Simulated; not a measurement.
Write a Python script for the DFT code, driven from Python that makes a charge-density difference against the sublattices of HfMg3, space group Pm-3m. Use (first run): PBE, PAW, cutoff 460 eV, 5×5×5 k-points, Fermi-Dirac smearing of 0.1 eV.

```
CELL_PARAMETERS angstrom
4.43338 0.00000 0.00000
0.00000 4.43338 0.00000
0.00000 0.00000 4.43338
ATOMIC_POSITIONS crystal
Mg 0.50000 0.50000 0.00000
Mg 0.50000 0.00000 0.50000
Mg 0.00000 0.50000 0.50000
Hf 0.00000 0.00000 0.00000
```

`hfmg3_drho.py`:
```python
import warnings

import dft as az
import numpy as np

VECTORS = np.array([
    [4.433376, 0.0, 0.0],
    [0.0, 4.433376, 0.0],
    [0.0, 0.0, 4.433376],
])
SITES = [
    ("Mg", (0.5, 0.5, 0.0)),
    ("Mg", (0.5, 0.0, 0.5)),
    ("Mg", (0.0, 0.5, 0.5)),
    ("Hf", (0.0, 0.0, 0.0)),
]


def crystal_on(cell):
    crystal = az.Crystal(lattice=az.Lattice.of(cell))
    for symbol, position in SITES:
        crystal = crystal.atom(symbol, position)
    return crystal

warnings.simplefilter("ignore", az.DeckWarning)

def solve(crystal):
    return (
        crystal.calculation()
        .occupations("fermi_dirac")
        .functional("pbe")
        .initial_density(normalization="atom")
        .basis(460, grid_basis="typed")
        .kpoints(5, 5, 5)
        .density()
        .run(threads=1)
    )


whole = solve(crystal_on(VECTORS))
difference = whole.density().channels[0].density_e_per_ang3.copy()
binding = whole.report["free_energy_ev"]
for element in ["Mg", "Hf"]:
    part = az.Crystal(lattice=az.Lattice.of(VECTORS))
    for symbol, position in SITES:
        if symbol == element:
            part = part.atom(symbol, position)
    alone = solve(part)
    difference -= alone.density().channels[0].density_e_per_ang3
    binding -= alone.report["free_energy_ev"]
    print(f"{element} sublattice: {alone.report['n_electrons']:g} electrons, {alone.report['n_iterations']} iterations")

voxel = abs(np.linalg.det(VECTORS)) / difference.size
print(f"energy of the crystal less its unpolarised sublattices: {binding / len(SITES):.4f} eV/atom")
print(f"net charge of the difference {difference.sum() * voxel:.5f} e, charge moved {0.5 * np.abs(difference).sum() * voxel:.3f} e")
print(f"extremes {difference.min():.4f} and {difference.max():.4f} e/A^3")
for (symbol, position) in SITES:
    index = tuple(int(round(p * n)) % n for p, n in zip(position, difference.shape))
    print(f"  change of the pseudo-density at the grid point nearest {symbol}: {difference[index]:+.4f} e/A^3")
```

`python hfmg3_drho.py` gives:
```text
Mg sublattice: 30 electrons, 8 iterations
Hf sublattice: 26 electrons, 8 iterations
energy of the crystal less its unpolarised sublattices: -1.4189 eV/atom
net charge of the difference -0.00000 e, charge moved 0.564 e
extremes -0.1752 and 0.0826 e/A^3
  change of the pseudo-density at the grid point nearest Mg: -0.0167 e/A^3
  change of the pseudo-density at the grid point nearest Mg: -0.0167 e/A^3
  change of the pseudo-density at the grid point nearest Mg: -0.0167 e/A^3
  change of the pseudo-density at the grid point nearest Hf: -0.1752 e/A^3
```

What to keep in mind:
- These settings explore the input space; cutoff and mesh may be short of convergence.
- The mesh is modest for a metal, so energies can be off by several to tens of meV an atom and pressures by half a GPa or more; differences at equal mesh fare better.
- Spin-orbit coupling, which matters for elements this heavy, is left out.
- Densities and potentials on the grid are those of the valence electrons, and inside the cores they hang on the potentials used.
- The structure comes from a database of computed cells and needn't be a stable or known phase.
- Charge moved counts every rearrangement, bonding and polarisation too, and is no transfer between atoms; the bare sublattices are artificial references. Values near the nuclei depend on the potentials.
- Hardware and time: 4.7 s on 1 thread of Arm Neoverse V1, with other jobs on the host, peak memory 0.37 GiB.

(Lines on the test bed's own set-up are left out of the output.)
